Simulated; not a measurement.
# C₂H₃BrO: single points with varied inputs

How do the results and run time of C₂H₃BrO respond when the settings are drawn wide?

Computed with an electronic-structure code, Gaussian basis. Level: the settings change from run to run.

## 1. The geometry

The structure was relaxed beforehand with PBE0-D4 in a triple-zeta def2 set.

SMILES `O=CCBr`, 7 atoms, charge 0, spin multiplicity 1.

Atoms are counted from 1 here; the program's logs count them from 0.

Bond lengths: O1–C2 1.197 Å, C2–C3 1.503 Å, C2–H5 1.109 Å, C3–Br4 1.938 Å, C3–H6 1.091 Å, C3–H7 1.087 Å. Angles: O1–C2–C3 122.9°, O1–C2–H5 122.0°, C3–C2–H5 115.1°, C2–C3–Br4 108.6°, C2–C3–H6 110.7°, C2–C3–H7 111.1°, Br4–C3–H6 106.5°, Br4–C3–H7 108.8°, H6–C3–H7 111.0°.

Geometry (Å):

```mol
C2H3BrO
  3D, bonds by distance, orders not assigned

  7  6  0  0  0  0  0  0  0  0999 V2000
   -0.6676   -1.0712    1.4093 O   0  0
   -0.2741   -0.8115    0.3089 C   0  0
    0.3252    0.5188   -0.0515 C   0  0
   -0.5760    1.1979   -1.6274 Br  0  0
   -0.3254   -1.5446   -0.5212 H   0  0
    1.3764    0.4078   -0.3205 H   0  0
    0.2028    1.2349    0.7567 H   0  0
  1  2  8  0
  2  3  8  0
  3  4  8  0
  2  5  8  0
  3  6  8  0
  3  7  8  0
M  END
```

## 2. SPW92/def2-mTZVPP

This run has finite nuclei.

in.yaml

```yaml
crystal:
  periodic: [false, false, false]
  atoms:
    - {symbol: O, position_ang: [-0.667592, -1.071237, 1.409261]}
    - {symbol: C, position_ang: [-0.274073, -0.811547, 0.308920]}
    - {symbol: C, position_ang: [0.325152, 0.518818, -0.051523]}
    - {symbol: Br, position_ang: [-0.576003, 1.197916, -1.627370]}
    - {symbol: H, position_ang: [-0.325428, -1.544638, -0.521166]}
    - {symbol: H, position_ang: [1.376422, 0.407807, -0.320549]}
    - {symbol: H, position_ang: [0.202823, 1.234881, 0.756725]}
basis:
  gaussian: {orbitals: def2-mTZVPP, nuclear_model: gaussian}
hamiltonian: {xc: {name: SPW92}}
output: {forces: true}
```

Run with:

```
dft run in.yaml --threads 2 --pin off --events-out ev --progress --plain --max-ram 4352MiB
```

Log:

```text
Functional definition: SPW92
  name "SPW92"
  cite "Dirac, Proc. Camb. Phil. Soc. 26, 376 (1930) doi:10.1017/S0305004100016108"
  cite "Slater, Phys. Rev. 81, 385 (1951) doi:10.1103/PhysRev.81.385"
  cite "Perdew & Wang, Phys. Rev. B 45, 13244 (1992) doi:10.1103/PhysRevB.45.13244"
  exchange = slater_x
  correlation = pw_c
1059 factors; their error is unknown
mean field evaluation 1: about -74076.8826 eV, gradient 6.6e1 eV
mean field evaluation 2: about -74040.3248 eV, gradient 1.4e2 eV
mean field evaluation 4: about -74085.1070 eV, gradient 1.7e1 eV
mean field evaluation 8: about -74085.6897 eV, gradient 1.3e-1 eV
mean field evaluation 16: about -74085.6541 eV, gradient 2.0e-3 eV
mean field -74085.65407089 eV, -2722.5975700453 hartree, gradient 6.1e-5 eV, S^2 0.000000; 0 other end points of the search recorded, 0 dependent functions left out
the calculation of the forces begins
reference -74085.65409900 eV, -2722.5975710781 hartree; 29, 29 occupied and 84, 84 virtual orbitals, 1059 factors
Total energy: -74085.65409900 eV, -2722.5975710781 hartree
Atom 0 at    -0.667592    -1.071237     1.409261 Å, force    -0.169021    -0.079723     0.545818 eV/Å
Atom 1 at    -0.274073    -0.811547     0.308920 Å, force     0.262278     0.546869    -0.314945 eV/Å
Atom 2 at     0.325152     0.518818    -0.051523 Å, force    -0.365571    -0.366200    -0.100576 eV/Å
Atom 3 at    -0.576003     1.197916    -1.627370 Å, force    -0.030639    -0.036493    -0.031322 eV/Å
Atom 4 at    -0.325428    -1.544638    -0.521166 Å, force    -0.027922    -0.265750    -0.340109 eV/Å
Atom 5 at     1.376422     0.407807    -0.320549 Å, force     0.382429    -0.047149    -0.087241 eV/Å
Atom 6 at     0.202823     1.234881     0.756725 Å, force    -0.051554     0.248445     0.328376 eV/Å
Dipole moment:     0.345718     0.074156    -0.190601 e Å
```

Run time: 0.7 s. Hardware: 2 threads of Intel Xeon Platinum 8488C, shared host.

Largest force 0.683 eV/Å, dipole 1.93 D.

## 3. revPBE/aug-cc-pVDZ

in.yaml, as its differences from that of step 2:

```diff
@@ -11,4 +11,4 @@
 basis:
-  gaussian: {orbitals: def2-mTZVPP, nuclear_model: gaussian}
-hamiltonian: {xc: {name: SPW92}}
+  gaussian: {orbitals: aug-cc-pVDZ}
+hamiltonian: {xc: {name: revPBE}}
 output: {forces: true}
```

Launched as before.

Log:

```text
Functional definition: revPBE
  name "revPBE"
  cite "Zhang & Yang, Phys. Rev. Lett. 80, 890 (1998) doi:10.1103/PhysRevLett.80.890"
  cite "Perdew, Burke & Ernzerhof, Phys. Rev. Lett. 77, 3865 (1996) doi:10.1103/PhysRevLett.77.3865"
  parameter kappa = 1.245
  parameter beta = 0.06672455060314922
  exchange = pbe_x(kappa = kappa, mu = beta*pi^2/3)
  correlation = pbe_c(beta = beta)
1268 factors; their error is unknown
mean field evaluation 1: about -74197.5185 eV, gradient 6.7e1 eV
mean field evaluation 2: about -74108.1358 eV, gradient 1.6e2 eV
mean field evaluation 4: about -74207.9397 eV, gradient 1.6e1 eV
mean field evaluation 8: about -74208.6116 eV, gradient 1.0e-1 eV
mean field evaluation 16: about -74208.5648 eV, gradient 1.6e-3 eV
mean field -74208.56481294 eV, -2727.1144565037 hartree, gradient 7.4e-5 eV, S^2 0.000000; 0 other end points of the search recorded, 0 dependent functions left out
the calculation of the forces begins
reference -74208.56489513 eV, -2727.1144595242 hartree; 29, 29 occupied and 103, 103 virtual orbitals, 1268 factors
Total energy: -74208.56489513 eV, -2727.1144595242 hartree
Atom 0 at    -0.667592    -1.071237     1.409261 Å, force    -0.728169    -0.513041     2.010537 eV/Å
Atom 1 at    -0.274073    -0.811547     0.308920 Å, force     0.499798     0.254278    -1.352552 eV/Å
Atom 2 at     0.325152     0.518818    -0.051523 Å, force     0.095937     0.052769     0.066981 eV/Å
Atom 3 at    -0.576003     1.197916    -1.627370 Å, force    -0.315760     0.288665    -0.590376 eV/Å
Atom 4 at    -0.325428    -1.544638    -0.521166 Å, force    -0.016445    -0.361646    -0.414290 eV/Å
Atom 5 at     1.376422     0.407807    -0.320549 Å, force     0.508038    -0.062226    -0.112356 eV/Å
Atom 6 at     0.202823     1.234881     0.756725 Å, force    -0.043399     0.341201     0.392055 eV/Å
Dipole moment:     0.335885     0.076026    -0.178799 e Å
```

Wall time 1.6 s (2 threads of Intel Xeon Platinum 8488C, shared host).

Largest force 2.199 eV/Å, dipole 1.86 D.

## 4. PBE0/pcseg-2

Options: charge +1, multiplicity 2, D4 dispersion.

in.yaml, as its differences from that of step 3:

```diff
@@ -11,4 +11,6 @@
 basis:
-  gaussian: {orbitals: aug-cc-pVDZ}
-hamiltonian: {xc: {name: revPBE}}
+  gaussian: {orbitals: pcseg-2}
+total_charge: 1
+magnetization: {spin_polarized: true, initial_magnetization: 1}
+hamiltonian: {xc: {name: PBE0}, dispersion: d4}
 output: {forces: true}
```

Same command.

Log:

```text
Functional definition: PBE0
  name "PBE0"
  cite "Adamo & Barone, J. Chem. Phys. 110, 6158 (1999) doi:10.1063/1.478522"
  cite "Perdew, Burke & Ernzerhof, Phys. Rev. Lett. 77, 3865 (1996) doi:10.1103/PhysRevLett.77.3865"
  parent pbe
  parameter a = 0.25
  parameter kappa = 0.804
  parameter beta = 0.06672455060314922
  exchange = (1 - a)*pbe_x(kappa = kappa, mu = beta*pi^2/3) + a*exact_x
  correlation = pbe_c(beta = beta)
1032 factors; their error is unknown
mean field evaluation 1: about -74175.0832 eV, gradient 6.5e1 eV
mean field evaluation 2: about -74053.7077 eV, gradient 1.5e2 eV
mean field evaluation 4: about -74188.7848 eV, gradient 4.0e1 eV
mean field evaluation 8: about -74195.2204 eV, gradient 6.4e-1 eV
mean field evaluation 16: about -74195.5938 eV, gradient 1.7e-1 eV
mean field evaluation 32: about -74195.5940 eV, gradient 1.1e-4 eV
mean field -74195.59395744 eV, -2726.6377863559 hartree, gradient 2.0e-6 eV, S^2 0.759059; 4 other end points of the search recorded, 0 dependent functions left out
the calculation of the forces begins
reference -74195.59398499 eV, -2726.6377873687 hartree; 29, 28 occupied and 146, 147 virtual orbitals, 1032 factors
Total energy: -74195.68842400 eV, -2726.6412579382 hartree
Atom 0 at    -0.667592    -1.071237     1.409261 Å, force     0.366702     0.486582    -0.984528 eV/Å
Atom 1 at    -0.274073    -0.811547     0.308920 Å, force    -0.454494    -1.303517     0.487835 eV/Å
Atom 2 at     0.325152     0.518818    -0.051523 Å, force    -0.248672     1.684171    -0.449478 eV/Å
Atom 3 at    -0.576003     1.197916    -1.627370 Å, force     0.251778    -0.280137     0.647689 eV/Å
Atom 4 at    -0.325428    -1.544638    -0.521166 Å, force     0.005240    -0.155869     0.239529 eV/Å
Atom 5 at     1.376422     0.407807    -0.320549 Å, force     0.067124    -0.444399     0.022309 eV/Å
Atom 6 at     0.202823     1.234881     0.756725 Å, force     0.012322     0.013170     0.036643 eV/Å
Dipole moment:     0.386174    -0.499000     0.365957 e Å
```

Run time: 10 s. Hardware: 2 threads of Intel Xeon Platinum 8488C, shared host; peak memory 0.51 GiB.

Largest force 1.761 eV/Å, ⟨S²⟩ 0.759.

## 5. B3LYP/ANO-RCC-VTZP

in.yaml, as its differences from that of step 4:

```diff
@@ -11,6 +11,4 @@
 basis:
-  gaussian: {orbitals: pcseg-2}
-total_charge: 1
-magnetization: {spin_polarized: true, initial_magnetization: 1}
-hamiltonian: {xc: {name: PBE0}, dispersion: d4}
+  gaussian: {orbitals: ANO-RCC-VTZP}
+hamiltonian: {xc: {name: B3LYP}}
 output: {forces: true}
```

Launched as before.

Log:

```text
Functional definition: B3LYP
  name "B3LYP"
  cite "Stephens, Devlin, Chabalowski & Frisch, J. Phys. Chem. 98, 11623 (1994) doi:10.1021/j100096a001"
  cite "Becke, Phys. Rev. A 38, 3098 (1988) doi:10.1103/PhysRevA.38.3098"
  cite "Lee, Yang & Parr, Phys. Rev. B 37, 785 (1988) doi:10.1103/PhysRevB.37.785"
  cite "Vosko, Wilk & Nusair, Can. J. Phys. 58, 1200 (1980) doi:10.1139/p80-159"
  parameter a0 = 0.2
  parameter ax = 0.72
  parameter ac = 0.81
  exchange = (1 - a0 - ax)*slater_x + ax*b88_x + a0*exact_x
  correlation = (1 - ac)*vwn_rpa_c + ac*lyp_c
1271 factors; their error is unknown
mean field evaluation 1: about -75088.8259 eV, gradient 5.6e1 eV
mean field evaluation 2: about -75074.4417 eV, gradient 9.8e1 eV
mean field evaluation 4: about -75095.0802 eV, gradient 9.2e0 eV
mean field evaluation 8: about -75095.2559 eV, gradient 1.1e-1 eV
mean field evaluation 16: about -75095.3728 eV, gradient 5.5e-4 eV
mean field -75095.37277251 eV, -2759.7040479178 hartree, gradient 5.2e-5 eV, S^2 0.000000; 0 other end points of the search recorded, 0 dependent functions left out
the calculation of the forces begins
reference -75095.37305274 eV, -2759.7040582161 hartree; 29, 29 occupied and 146, 146 virtual orbitals, 1271 factors
Total energy: -75095.37305274 eV, -2759.7040582161 hartree
Relativity: scalar
Atom 0 at    -0.667592    -1.071237     1.409261 Å, force    -0.116901    -0.096271     0.283205 eV/Å
Atom 1 at    -0.274073    -0.811547     0.308920 Å, force     0.070909    -0.102972    -0.268335 eV/Å
Atom 2 at     0.325152     0.518818    -0.051523 Å, force     0.303651     0.002955     0.330962 eV/Å
Atom 3 at    -0.576003     1.197916    -1.627370 Å, force    -0.198119     0.197161    -0.372521 eV/Å
Atom 4 at    -0.325428    -1.544638    -0.521166 Å, force    -0.000037     0.035403     0.073013 eV/Å
Atom 5 at     1.376422     0.407807    -0.320549 Å, force    -0.078712     0.015814     0.025738 eV/Å
Atom 6 at     0.202823     1.234881     0.756725 Å, force     0.019209    -0.052090    -0.072062 eV/Å
Dipole moment:     0.348226     0.086426    -0.218670 e Å
```

Wall time 7 s (2 threads of Intel Xeon Platinum 8488C, shared host); peak memory 0.52 GiB.

Largest force 0.466 eV/Å, dipole 2.02 D.

## 6. PBE0/cc-pVTZ

Set apart from the defaults: charge +1, multiplicity 2, density fitting with cc-pVTZ-jkfit, D3(BJ) with three-body dispersion.

in.yaml, as its differences from that of step 5:

```diff
@@ -11,4 +11,6 @@
 basis:
-  gaussian: {orbitals: ANO-RCC-VTZP}
-hamiltonian: {xc: {name: B3LYP}}
+  gaussian: {orbitals: cc-pVTZ, fitting: {mean_field: cc-pVTZ-jkfit}}
+total_charge: 1
+magnetization: {spin_polarized: true, initial_magnetization: 1}
+hamiltonian: {xc: {name: PBE0}, dispersion: d3bjatm}
 output: {forces: true}
```

Launched as before.

Log:

```text
Functional definition: PBE0
  name "PBE0"
  cite "Adamo & Barone, J. Chem. Phys. 110, 6158 (1999) doi:10.1063/1.478522"
  cite "Perdew, Burke & Ernzerhof, Phys. Rev. Lett. 77, 3865 (1996) doi:10.1103/PhysRevLett.77.3865"
  parent pbe
  parameter a = 0.25
  parameter kappa = 0.804
  parameter beta = 0.06672455060314922
  exchange = (1 - a)*pbe_x(kappa = kappa, mu = beta*pi^2/3) + a*exact_x
  correlation = pbe_c(beta = beta)
534 factors; integrals over basis functions are off by at most 7.0e-1 eV
mean field evaluation 1: about -74178.7245 eV, gradient 6.0e1 eV
mean field evaluation 2: about -74094.2121 eV, gradient 1.3e2 eV
mean field evaluation 4: about -74193.2588 eV, gradient 2.5e1 eV
mean field evaluation 8: about -74195.5969 eV, gradient 7.2e-1 eV
mean field evaluation 16: about -74195.6247 eV, gradient 6.4e-2 eV
mean field evaluation 32: about -74195.6247 eV, gradient 1.5e-5 eV
mean field -74195.62471244 eV, -2726.6389165814 hartree, gradient 1.5e-5 eV, S^2 0.759050; 4 other end points of the search recorded, 0 dependent functions left out
the calculation of the forces begins
reference -74195.62473557 eV, -2726.6389174314 hartree; 29, 28 occupied and 146, 147 virtual orbitals, 534 factors
Total energy: -74195.74327793 eV, -2726.6432737828 hartree
Atom 0 at    -0.667592    -1.071237     1.409261 Å, force     0.330841     0.460627    -0.885183 eV/Å
Atom 1 at    -0.274073    -0.811547     0.308920 Å, force    -0.410669    -1.257447     0.400625 eV/Å
Atom 2 at     0.325152     0.518818    -0.051523 Å, force    -0.268503     1.673048    -0.469817 eV/Å
Atom 3 at    -0.576003     1.197916    -1.627370 Å, force     0.262241    -0.283379     0.661483 eV/Å
Atom 4 at    -0.325428    -1.544638    -0.521166 Å, force     0.002835    -0.165437     0.230536 eV/Å
Atom 5 at     1.376422     0.407807    -0.320549 Å, force     0.072841    -0.442740     0.020889 eV/Å
Atom 6 at     0.202823     1.234881     0.756725 Å, force     0.010414     0.015329     0.041466 eV/Å
Dipole moment:     0.383669    -0.508622     0.378362 e Å
```

Run time: 6.5 s. Hardware: 2 threads of Intel Xeon Platinum 8488C, shared host; peak memory 0.37 GiB.

Largest force 1.758 eV/Å, ⟨S²⟩ 0.759.

(Part 1 of 2 ends here.)
